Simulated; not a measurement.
# LiC6: structure types compared, part 4 of 4

2 trial structures of LiC6 are relaxed, then compared.

DFT PBE, scalar-relativistic, plane waves, PAW. Earlier steps stand in the parts before.

### Step 7. The relaxation (candidate B)

input.yaml

```yaml
crystal:
  lattice:
    - [3.8374351467, 0.0, 0.0]
    - [0.0, 3.8374351467, 0.0]
    - [0.0, 0.0, 3.8374351467]
  atoms:
    - { symbol: Li, position: [0.0, 0.0, 0.0] }
    - { symbol: C, position: [0.5, 0.5, 0.1735574419] }
    - { symbol: C, position: [0.5, 0.5, 0.8264425581] }
    - { symbol: C, position: [0.1735574419, 0.5, 0.5] }
    - { symbol: C, position: [0.8264425581, 0.5, 0.5] }
    - { symbol: C, position: [0.5, 0.1735574419, 0.5] }
    - { symbol: C, position: [0.5, 0.8264425581, 0.5] }
basis:
  ecutwfc: 420
kpoints:
  mp_grid: { grid: [10, 10, 10] }
hamiltonian:
  xc: pbe
scf:
  occupations: { method: gaussian, width: 0.1 }
output:
  forces: true
  stress: true
  eigenvalues: true
relax:
  adjacent_minimum: "off"
  f_tol: 0.01
  max_steps: 80
  cell: { stress_tol: 0.05 }
```

Run with:

```console
$ dft run input.yaml --threads 1 --pin off --max-ram 2560MiB --backend cpu --events-out ev --progress --plain --runs-dir out
```

What it wrote:

```text
Warning: RAYON_NUM_THREADS=1 ignored (pool sized by the plan → 1); use --threads N
Engine: dft, x86_64-unknown-linux-gnu
Pseudopotentials: kind: paw
Pseudopotential: Li, paw, valence charge 3, recommended cutoff 420 eV (normal), Li.paw
Pseudopotential: C, paw, valence charge 4, recommended cutoff 420 eV (normal), C.paw
Functional definition: PBE
  parameter kappa = 0.804
  parameter beta = 0.06672455060314922
  exchange = pbe_x(kappa = kappa, mu = beta*pi^2/3)
  correlation = pbe_c(beta = beta)
Crystal: 7 atoms, lattice volume = 56.510 Å³
Basis set: ecut = 420 eV, 1141 PW (Γ), exchange–correlation on 54×54×54 points (8 copies of the dense FFT grid, shifted against one another)
Bands: 21, of which v1, the nominal top of the filled ones, is band 14 counted from 1 (13 counted from 0)
Symmetry: 48 space group operations
Space group: Pm-3m (ITA 221), of the structure as read, at distance tolerance 3.8e-5 Å
k-points: 56 of 1000
Non-local potential: Li, projectors of the file, l = 0: 3, l = 1: 2, l = 2: 1
Non-local potential: C, projectors of the file, l = 0: 2, l = 1: 2, l = 2: 1
PAW form: soft (Blöchl's): semilocal exchange-correlation on the pseudo side does not see the compensation charge
PAW one-centre angular grid: Li, 110 points (default); XC on 64 Gauss nodes
PAW one-centre angular grid: C, 110 points (default); XC on 64 Gauss nodes
Initial density: superposition of atomic densities (neutral atoms: chi_scale 0, normalization atom), corrected by the library's trained network
Initial wavefunctions: pseudopotential atomic-orbital guess
Functional: x = pbe(κ = 0.804, μ = 0.2195149727645171), c = pbe(β = 0.06672455060314922)
SCF iter   1: F=—  HF=-1695.849544 eV  |F-HF|=—  |Δ(HF+E_count)|=         —  Δρ=1.95e-2  dr2=4.16e-1  ethr=1.77e-3  ⟨swp⟩=5.3  Hψ=5724  notcnv=0  defer=7
preconditioner: auto → Kerker (q_TF=auto, 2.412 Å⁻¹)  [metal: Δε(μ)=0.045 eV  Ē_g=13.633 eV  σ=0.100 eV  W_gap=0.25  n_scr=18 (ndim 8)  ℏωp=24.7 eV  f_vac=0.000  D(μ)=1.97/eV (n_scr^D=18)]
SCF iter   2: F=—  HF=-1695.758689 eV  |F-HF|=—  |Δ(HF+E_count)|=   9.09e-2  Δρ=1.15e-2  dr2=1.67e-1  ethr=1.54e-3  ⟨swp⟩=1.6  Hψ=1669  notcnv=0  defer=16
SCF iter   3: F=—  HF=-1695.700785 eV  |F-HF|=—  |Δ(HF+E_count)|=   5.79e-2  Δρ=2.53e-3  dr2=4.96e-3  ethr=6.20e-4  ⟨swp⟩=2.0  Hψ=1995  notcnv=0  defer=93
SCF iter   4: F=—  HF=-1695.700433 eV  |F-HF|=—  |Δ(HF+E_count)|=   3.53e-4  Δρ=5.93e-4  dr2=4.49e-4  ethr=1.84e-5  ⟨swp⟩=2.0  Hψ=1530  notcnv=0  defer=93
SCF iter   5: F=—  HF=-1695.700402 eV  |F-HF|=—  |Δ(HF+E_count)|=   3.01e-5  Δρ=1.98e-4  dr2=2.59e-5  ethr=1.66e-6  ⟨swp⟩=2.7  Hψ=1807  notcnv=0  defer=93
SCF iter   6: F=—  HF=-1695.700327 eV  |F-HF|=—  |Δ(HF+E_count)|=   7.57e-5  Δρ=3.95e-5  dr2=9.17e-7  ethr=9.58e-8  ⟨swp⟩=2.7  Hψ=1906  notcnv=0  defer=108
SCF iter   7: F=-1695.700328 eV  HF=-1695.700328 eV  |F-HF|=5.68e-8  |Δ(HF+E_count)|=   9.25e-7  Δρ=8.14e-6  dr2=3.01e-8  ethr=3.70e-10  ⟨swp⟩=9.6  Hψ=5484  notcnv=0
SCF 1 converged in 7 iterations: F = -1695.700328 eV  dr2 = 3.01e-8
relax step   1: F+E_penalty+E_count = -1695.70032782 eV  Δ(F+E_penalty+E_count) = +0.000e0 eV  max|allowed force component| = 6.803e-1 eV/Å  Δτ_max = 0.0000 Å  P = -0.573 GPa  Ω = 56.510 Å³  (7 SCF iters, dr2 threshold 1.00e-7 eV, accepted)
Crystal: 7 atoms, lattice volume = 56.419 Å³
Initial density: handed on by an earlier stage of this run
Initial wavefunctions: those handed on with the density
iter 1 solved again at ethr=3.50e-6 eV; its pass at ethr=3.10e-3 eV (dr2=9.45e-4 eV) is discarded
SCF iter   1: F=—  HF=-1695.711275 eV  |F-HF|=—  |Δ(HF+E_count)|=         —  Δρ=1.56e-3  dr2=1.01e-3  ethr=3.50e-6  ⟨swp⟩=2.0  Hψ=5993  notcnv=0
preconditioner: auto → Kerker (q_TF=auto, 2.413 Å⁻¹)  [metal: Δε(μ)=0.048 eV  Ē_g=13.563 eV  σ=0.100 eV  W_gap=0.26  n_scr=18 (ndim 8)  ℏωp=24.7 eV  f_vac=0.000  D(μ)=1.96/eV (n_scr^D=18)]
SCF iter   2: F=—  HF=-1695.710979 eV  |F-HF|=—  |Δ(HF+E_count)|=   2.96e-4  Δρ=8.18e-4  dr2=2.82e-4  ethr=3.50e-6  ⟨swp⟩=1.2  Hψ=1256  notcnv=0
SCF iter   3: F=—  HF=-1695.710783 eV  |F-HF|=—  |Δ(HF+E_count)|=   1.96e-4  Δρ=5.51e-5  dr2=1.55e-6  ethr=1.05e-6  ⟨swp⟩=2.0  Hψ=1713  notcnv=0
SCF iter   4: F=-1695.710783 eV  HF=-1695.710783 eV  |F-HF|=7.07e-8  |Δ(HF+E_count)|=   5.29e-7  Δρ=1.62e-5  dr2=3.36e-7  ethr=2.59e-9  ⟨swp⟩=5.7  Hψ=5245  notcnv=0
SCF 2 converged in 4 iterations: F = -1695.710783 eV  dr2 = 3.36e-7
relax step   2: F+E_penalty+E_count = -1695.71078331 eV  Δ(F+E_penalty+E_count) = -1.046e-2 eV  max|allowed force component| = 3.946e-1 eV/Å  Δτ_max = 0.0030 Å  P = -0.972 GPa  Ω = 56.419 Å³  energy of the carried Pulay correction = +3.454e-4 eV  (4 SCF iters, dr2 threshold 7.00e-7 eV, accepted)
Crystal: 7 atoms, lattice volume = 55.787 Å³
Basis set: ecut = 420 eV, 1045 PW (Γ), exchange–correlation on 54×54×54 points (8 copies of the dense FFT grid, shifted against one another)
iter 1 solved again at ethr=9.03e-6 eV; its pass at ethr=3.10e-3 eV (dr2=2.44e-3 eV) is discarded
SCF iter   1: F=—  HF=-1695.721961 eV  |F-HF|=—  |Δ(HF+E_count)|=         —  Δρ=2.32e-3  dr2=2.46e-3  ethr=9.03e-6  ⟨swp⟩=2.3  Hψ=6650  notcnv=0
preconditioner: auto → Kerker (q_TF=auto, 2.417 Å⁻¹)  [metal: Δε(μ)=0.033 eV  Ē_g=13.712 eV  σ=0.100 eV  W_gap=0.18  n_scr=18 (ndim 8)  ℏωp=24.9 eV  f_vac=0.000  D(μ)=1.95/eV (n_scr^D=18)]
SCF iter   2: F=—  HF=-1695.721400 eV  |F-HF|=—  |Δ(HF+E_count)|=   5.61e-4  Δρ=1.26e-3  dr2=7.97e-4  ethr=9.03e-6  ⟨swp⟩=1.0  Hψ=1176  notcnv=0
SCF iter   3: F=—  HF=-1695.721129 eV  |F-HF|=—  |Δ(HF+E_count)|=   2.71e-4  Δρ=1.06e-4  dr2=5.55e-6  ethr=2.95e-6  ⟨swp⟩=2.0  Hψ=1702  notcnv=0
SCF iter   4: F=—  HF=-1695.721069 eV  |F-HF|=—  |Δ(HF+E_count)|=   6.01e-5  Δρ=2.27e-5  dr2=6.88e-7  ethr=2.59e-9  ⟨swp⟩=7.1  Hψ=5913  notcnv=0
SCF iter   5: F=-1695.721069 eV  HF=-1695.721069 eV  |F-HF|=4.53e-9  |Δ(HF+E_count)|=   1.19e-7  Δρ=8.77e-6  dr2=7.73e-8  ethr=2.55e-9  ⟨swp⟩=2.2  Hψ=3911  notcnv=0
SCF 3 converged in 5 iterations: F = -1695.721069 eV  dr2 = 7.73e-8
relax step   3: F+E_penalty+E_count = -1695.72106889 eV  Δ(F+E_penalty+E_count) = -1.029e-2 eV  max|allowed force component| = 5.553e-3 eV/Å  Δτ_max = 0.0054 Å  P = +0.297 GPa  Ω = 55.787 Å³  energy of the carried Pulay correction = +2.762e-3 eV  (5 SCF iters, dr2 threshold 7.00e-7 eV, accepted)
Crystal: 7 atoms, lattice volume = 55.879 Å³
iter 1 solved again at ethr=2.01e-7 eV; its pass at ethr=3.10e-3 eV (dr2=5.43e-5 eV) is discarded
SCF iter   1: F=—  HF=-1695.720869 eV  |F-HF|=—  |Δ(HF+E_count)|=         —  Δρ=2.80e-4  dr2=5.02e-5  ethr=2.01e-7  ⟨swp⟩=1.5  Hψ=5863  notcnv=0
preconditioner: auto → Kerker (q_TF=auto, 2.417 Å⁻¹)  [metal: Δε(μ)=0.032 eV  Ē_g=13.692 eV  σ=0.100 eV  W_gap=0.18  n_scr=18 (ndim 8)  ℏωp=24.8 eV  f_vac=0.000  D(μ)=1.96/eV (n_scr^D=18)]
SCF iter   2: F=—  HF=-1695.720792 eV  |F-HF|=—  |Δ(HF+E_count)|=   7.66e-5  Δρ=1.50e-4  dr2=1.71e-5  ethr=1.86e-7  ⟨swp⟩=1.0  Hψ=1176  notcnv=0
SCF iter   3: F=—  HF=-1695.720786 eV  |F-HF|=—  |Δ(HF+E_count)|=   6.17e-6  Δρ=2.35e-5  dr2=4.46e-7  ethr=6.34e-8  ⟨swp⟩=2.5  Hψ=1842  notcnv=0
SCF iter   4: F=-1695.720786 eV  HF=-1695.720786 eV  |F-HF|=1.57e-8  |Δ(HF+E_count)|=   1.99e-8  Δρ=6.15e-6  dr2=5.71e-8  ethr=8.19e-10  ⟨swp⟩=5.1  Hψ=4621  notcnv=0
SCF 4 converged in 4 iterations: F = -1695.720786 eV  dr2 = 5.71e-8
relax step   4: F+E_penalty+E_count = -1695.72078575 eV  Δ(F+E_penalty+E_count) = +2.831e-4 eV  max|allowed force component| = 4.823e-3 eV/Å  Δτ_max = 0.0001 Å  P = -0.052 GPa  Ω = 55.879 Å³  energy of the carried Pulay correction = +2.409e-3 eV  (4 SCF iters, dr2 threshold 2.21e-7 eV, accepted)
Crystal: 7 atoms, lattice volume = 55.868 Å³
iter 1 solved again at ethr=4.59e-9 eV; its pass at ethr=3.10e-3 eV (dr2=1.24e-6 eV) is discarded
SCF iter   1: F=—  HF=-1695.720897 eV  |F-HF|=—  |Δ(HF+E_count)|=         —  Δρ=4.81e-5  dr2=1.19e-6  ethr=4.59e-9  ⟨swp⟩=1.1  Hψ=5831  notcnv=0
preconditioner: auto → Kerker (q_TF=auto, 2.417 Å⁻¹)  [metal: Δε(μ)=0.033 eV  Ē_g=13.695 eV  σ=0.100 eV  W_gap=0.18  n_scr=18 (ndim 8)  ℏωp=24.8 eV  f_vac=0.000  D(μ)=1.95/eV (n_scr^D=18)]
SCF iter   2: F=—  HF=-1695.720832 eV  |F-HF|=—  |Δ(HF+E_count)|=   6.48e-5  Δρ=2.46e-5  dr2=3.25e-7  ethr=4.41e-9  ⟨swp⟩=2.2  Hψ=1891  notcnv=0
SCF iter   3: F=-1695.720832 eV  HF=-1695.720832 eV  |F-HF|=4.17e-10  |Δ(HF+E_count)|=   1.22e-7  Δρ=2.45e-6  dr2=4.29e-9  ethr=2.49e-11  ⟨swp⟩=3.3  Hψ=4693  notcnv=0
SCF 5 converged in 3 iterations: F = -1695.720832 eV  dr2 = 4.29e-9
relax step   5: F+E_penalty+E_count = -1695.72083237 eV  Δ(F+E_penalty+E_count) = -4.662e-5 eV  max|allowed force component| = 1.527e-4 eV/Å  Δτ_max = 0.0000 Å  P = -0.002 GPa  Ω = 55.868 Å³  energy of the carried Pulay correction = +2.453e-3 eV  (3 SCF iters, dr2 threshold 6.72e-9 eV, accepted)
Initial wavefunctions: pseudopotential atomic-orbital guess (no wavefunctions were taken with the density)
iter 1 solved again at ethr=1.42e-8 eV; its pass at ethr=3.10e-3 eV (dr2=3.83e-6 eV) is discarded
SCF iter   1: F=—  HF=-1695.718489 eV  |F-HF|=—  |Δ(HF+E_count)|=         —  Δρ=7.24e-5  dr2=4.22e-7  ethr=1.42e-8  ⟨swp⟩=3.4  Hψ=8722  notcnv=0
SCF iter   2: F=—  HF=-1695.718427 eV  |F-HF|=—  |Δ(HF+E_count)|=   6.21e-5  Δρ=3.87e-5  dr2=1.18e-7  ethr=1.56e-9  ⟨swp⟩=2.0  Hψ=1913  notcnv=0
SCF iter   3: F=—  HF=-1695.718427 eV  |F-HF|=—  |Δ(HF+E_count)|=   3.18e-7  Δρ=1.88e-6  dr2=8.88e-10  ethr=4.37e-10  ⟨swp⟩=2.0  Hψ=1873  notcnv=0
SCF iter   4: F=-1695.718427 eV  HF=-1695.718427 eV  |F-HF|=1.91e-11  |Δ(HF+E_count)|=  7.39e-10  Δρ=2.98e-7  dr2=3.60e-11  ethr=1.00e-12  ⟨swp⟩=5.6  Hψ=4351  notcnv=0
SCF 6 converged in 4 iterations: F = -1695.718427 eV  dr2 = 3.60e-11
relax step   6: F+E_penalty+E_count = -1695.71842747 eV  Δ(F+E_penalty+E_count) = +2.405e-3 eV  max|allowed force component| = 3.545e-4 eV/Å  Δτ_max = 0.0000 Å  P = -0.056 GPa  Ω = 55.868 Å³  stress off target by 5.58e-2 GPa  SCF on the basis re-selected at this cell (its energy is not comparable with the rows above)  (4 SCF iters)
basis re-selected at this cell: Δ(F+E_penalty+E_count) = +2.405e-3 eV, ΔP = -0.054 GPa vs the last step (what re-selecting the basis moved, of the pressure what is left beyond the Pulay correction that the steps carried, after the strain that the cell walked since its last selection, with what the two solves' SCF thresholds leave and, on support functions, any second-order correction that the steps lacked; it is no measure of the basis error at this ecutwfc). This SCF's stress stands 5.58e-2 GPa from its target on what of the cell is left free (relax.cell.stress_tol is 5.00e-2 GPa) and its largest allowed force component is 3.54e-4 eV/Å (relax.f_tol is 1.00e-2 eV/Å): not within both, so this SCF does not close the relaxation
Crystal: 7 atoms, lattice volume = 55.852 Å³
iter 1 solved again at ethr=5.37e-9 eV; its pass at ethr=3.10e-3 eV (dr2=1.45e-6 eV) is discarded
SCF iter   1: F=—  HF=-1695.718555 eV  |F-HF|=—  |Δ(HF+E_count)|=         —  Δρ=4.40e-5  dr2=1.33e-6  ethr=5.37e-9  ⟨swp⟩=2.2  Hψ=6057  notcnv=0
preconditioner: auto → Kerker (q_TF=auto, 2.417 Å⁻¹)  [metal: Δε(μ)=0.033 eV  Ē_g=13.698 eV  σ=0.100 eV  W_gap=0.18  n_scr=18 (ndim 8)  ℏωp=24.8 eV  f_vac=0.000  D(μ)=1.95/eV (n_scr^D=18)]
SCF iter   2: F=—  HF=-1695.718490 eV  |F-HF|=—  |Δ(HF+E_count)|=   6.51e-5  Δρ=2.30e-5  dr2=4.34e-7  ethr=4.91e-9  ⟨swp⟩=2.2  Hψ=1879  notcnv=0
SCF iter   3: F=—  HF=-1695.718490 eV  |F-HF|=—  |Δ(HF+E_count)|=   1.52e-7  Δρ=3.61e-6  dr2=1.54e-8  ethr=1.61e-9  ⟨swp⟩=2.5  Hψ=1726  notcnv=0
SCF iter   4: F=-1695.718490 eV  HF=-1695.718490 eV  |F-HF|=1.16e-11  |Δ(HF+E_count)|=   1.76e-9  Δρ=1.26e-6  dr2=1.21e-9  ethr=2.88e-11  ⟨swp⟩=4.1  Hψ=3544  notcnv=0
SCF 7 converged in 4 iterations: F = -1695.718490 eV  dr2 = 1.21e-9
relax step   7: F+E_penalty+E_count = -1695.71848994 eV  Δ(F+E_penalty+E_count) = -6.246e-5 eV  max|allowed force component| = 7.714e-5 eV/Å  Δτ_max = 0.0000 Å  P = -0.001 GPa  Ω = 55.852 Å³  energy of the carried Pulay correction = +5.978e-5 eV  (4 SCF iters, dr2 threshold 7.78e-9 eV, accepted)
iter 1 solved again at ethr=1.31e-8 eV; its pass at ethr=3.10e-3 eV (dr2=3.53e-6 eV) is discarded
SCF iter   1: F=—  HF=-1695.718555 eV  |F-HF|=—  |Δ(HF+E_count)|=         —  Δρ=1.85e-6  dr2=2.89e-9  ethr=1.31e-8  ⟨swp⟩=3.5  Hψ=8759  notcnv=0
SCF iter   2: F=—  HF=-1695.718490 eV  |F-HF|=—  |Δ(HF+E_count)|=   6.50e-5  Δρ=1.13e-6  dr2=6.47e-10  ethr=1.07e-11  ⟨swp⟩=3.0  Hψ=2294  notcnv=0
SCF iter   3: F=—  HF=-1695.718490 eV  |F-HF|=—  |Δ(HF+E_count)|=  5.14e-10  Δρ=4.79e-7  dr2=2.52e-10  ethr=2.40e-12  ⟨swp⟩=2.3  Hψ=1868  notcnv=0
SCF iter   4: F=-1695.718490 eV  HF=-1695.718490 eV  |F-HF|=9.48e-11  |Δ(HF+E_count)|=  1.27e-10  Δρ=3.73e-7  dr2=6.53e-11  ethr=1.00e-12  ⟨swp⟩=2.6  Hψ=3988  notcnv=0
SCF 8 converged in 4 iterations: F = -1695.718490 eV  dr2 = 6.53e-11
relax step   8: F+E_penalty+E_count = -1695.71848994 eV  Δ(F+E_penalty+E_count) = -7.503e-11 eV  max|allowed force component| = 6.607e-5 eV/Å  Δτ_max = 0.0000 Å  P = -0.001 GPa  Ω = 55.852 Å³  stress off target by 1.33e-3 GPa  SCF on the basis re-selected at this cell (its energy is not comparable with the rows above)  (4 SCF iters)
basis re-selected at this cell: Δ(F+E_penalty+E_count) = -7.503e-11 eV, ΔP = -0.001 GPa vs the last step (what re-selecting the basis moved, of the pressure what is left beyond the Pulay correction that the steps carried, after the strain that the cell walked since its last selection, with what the two solves' SCF thresholds leave and, on support functions, any second-order correction that the steps lacked; it is no measure of the basis error at this ecutwfc). This SCF's stress stands 1.33e-3 GPa from its target on what of the cell is left free (relax.cell.stress_tol is 5.00e-2 GPa) and its largest allowed force component is 6.61e-5 eV/Å (relax.f_tol is 1.00e-2 eV/Å): within both
SCF converged after 4 iterations
Free energy (F): -1695.718490 eV
Harris-Foulkes:  -1695.718490 eV  (|F-HF|=9.48e-11)
Internal energy: -1695.708733 eV  (E = F + TS)
E sigma→0 (E₀):  -1695.713611 eV
Entropy (-TS):   -0.009757 eV (-1.394 meV/atom)
Fermi energy:    10.337712 eV
--- Per-component energies (eV) ---
  E_band       = -78.669613
  E_kinetic    = 564.495751
  E_local      = -870.806040  (includes V_loc(G=0)·N_el)
  E_nonlocal   = 125.357777
  E_hartree    = 261.097319
  E_xc         = -296.779860
  E_vxc        = -368.441292  (∫ρ·V_xc dr)
  E_paw        = -615.322067  (= ΣΔE_a)
  E_vpaw       = -51.470354  (= ΣTr[D̂ρ^β])
  E_aug_tail   = 0.000075  (compensation charges beyond the density's cutoff)
  E_ewald      = -863.751688
  E_smearing   = -0.009757  (= −TS)
  E_closure    = 0.000000  (closes the sum)
  Σ components = -1695.718490   (vs F -1695.718490, Δ=0.00e0)
--- Forces (eV/Å), atoms counted from 1 ---
  atom   1  Li    -0.00000000     0.00000000    -0.00000000
  atom   2  C     -0.00000000    -0.00000000     0.00006607
  atom   3  C      0.00000000     0.00000000    -0.00006607
  atom   4  C      0.00006607     0.00000000    -0.00000000
  atom   5  C     -0.00006607    -0.00000000     0.00000000
  atom   6  C     -0.00000000     0.00006607     0.00000000
  atom   7  C      0.00000000    -0.00006607    -0.00000000
  max |Σ_I F_I| component: 6.24e-17 eV/Å
--- Stress (GPa, compression-positive) ---
       -0.001326      -0.000000       0.000000
        0.000000      -0.001326      -0.000000
        0.000000      -0.000000      -0.001326
  P = ⅓ Tr σ = -0.0013 GPa (-0.013 kbar)
--- Band table (eV; the first three rows and the last of 56) ---
  k-point 0: bands = ["-38.7363", "-12.2892", "-4.6484", "-4.6484", "-3.4323", "-2.9798", "-2.9798", "-2.9798", "6.0881", "6.0881", "6.0881", "6.9753", "6.9753", "6.9753", "10.7273", "10.7273", "10.7273", "11.9517", "14.3659", "14.3659", "18.8809"]
  k-point 1: bands = ["-38.7363", "-12.2464", "-5.1082", "-4.6399", "-3.6846", "-2.9303", "-2.9303", "-2.2002", "5.3180", "5.3180", "6.0968", "6.8785", "7.5849", "7.5849", "10.4531", "11.0610", "11.0610", "12.2556", "14.2725", "14.5014", "18.1945"]
  k-point 2: bands = ["-38.7362", "-12.1273", "-5.9511", "-4.6172", "-3.7522", "-2.7922", "-2.7922", "-1.1054", "4.2747", "4.2747", "6.1205", "6.6410", "8.1799", "8.1799", "10.0458", "12.0261", "12.0261", "12.7156", "13.9637", "14.8337", "17.3166"]
  k-point 55: bands = ["-38.7351", "-10.5368", "-6.8594", "-6.8594", "-6.8594", "0.1796", "0.1796", "0.1796", "2.1875", "2.1875", "2.1875", "11.1767", "11.1767", "11.1767", "11.7592", "11.7592", "12.4155", "14.4251", "14.4251", "14.4251", "15.4269"]
--- Relaxed structure (6 steps of the walk, 6 accepted, 2 SCFs on fresh bases) ---
  F+E_penalty+E_count = -1695.71848994 eV   max|allowed force component| = 6.607e-5 eV/Å   (the final SCF, on the basis selected at the relaxed cell)
  cell:  # Å, volume = 55.8522 Å³
    - [3.8224934754486024, 3.374389756728469e-33, 5.2862764619378815e-34]
    - [2.285035631934439e-33, 3.8224934754486024, 0.0]
    - [5.2862764619378815e-34, 0.0, 3.8224934754486024]
  atoms:
    - { symbol: Li, position: [-2.976687261302922e-20, 8.324633866355631e-20, -6.034503235169213e-35] }
    - { symbol: C, position: [0.5, 0.5, 0.17571678369748409] }
    - { symbol: C, position: [0.5, 0.5, 0.8242832163025161] }
    - { symbol: C, position: [0.17571678369748409, 0.5, 0.5] }
    - { symbol: C, position: [0.8242832163025161, 0.5, 0.5] }
    - { symbol: C, position: [0.5, 0.17571678369748409, 0.5] }
    - { symbol: C, position: [0.5, 0.8242832163025161, 0.5] }
```

Run time: 24 s. Hardware: 1 thread of Intel Xeon Platinum 8488C (Sapphire Rapids), shared host; peak memory 0.39 GiB.

The steps of the relaxation:

```csv
step,energy from step 1 (eV/cell),largest force component (eV/Å),pressure (GPa),volume (Å³)
1,0.0000,0.6803,-0.57,56.51
2,-0.0105,0.3946,-0.97,56.42
3,-0.0207,0.0056,0.30,55.79
4,-0.0205,0.0048,-0.05,55.88
5,-0.0205,0.0002,0.00,55.87
6,-0.0181,0.0004,-0.06,55.87
7,-0.0182,0.0001,0.00,55.85
8,-0.0182,0.0001,0.00,55.85
```

Step 1 is the start. Steps 6, 8 each repeat the geometry before them on a plane-wave basis chosen anew, so the energy can jump there without any move.

|  | before | after | change |
| --- | --- | --- | --- |
| a (Å) | 3.837 | 3.822 | -0.4 % |
| b (Å) | 3.837 | 3.822 | -0.4 % |
| c (Å) | 3.837 | 3.822 | -0.4 % |
| volume (Å³/atom) | 8.07 | 7.98 | -1.2 % |
| shortest distance (Å) | 1.332 | 1.343 | +0.8 % |
| space group (0.01 Å) | Pm-3m | Pm-3m | same |

Forces and stress were held to the start's 48 operations: a distortion of lower symmetry was not tested.

### Step 8. Ranking

This closing draws on all 4 parts.

Formation energies count from the elements, computed with the same settings in runs not shown here.

```
candidate                                                              start  space group at the end  atoms  volume (Å³/atom)  energy above the lowest (meV/atom)  gap on the mesh (eV)  formation energy (eV/atom)
        A  structure listed in a database for this formula (P6/mmm, No. 191)                  P6/mmm      7              8.68                                 0.0                  0.00                      -0.009
        B                                         CaB6 type (Pm-3m, No. 221)                   Pm-3m      7              7.98                              2099.9                  0.00                      +2.091
```

In words: The lowest is A, in P6/mmm; B follows 2100 meV/atom higher. Other structures, not tried here, may lie lower. Its formation energy is near zero.
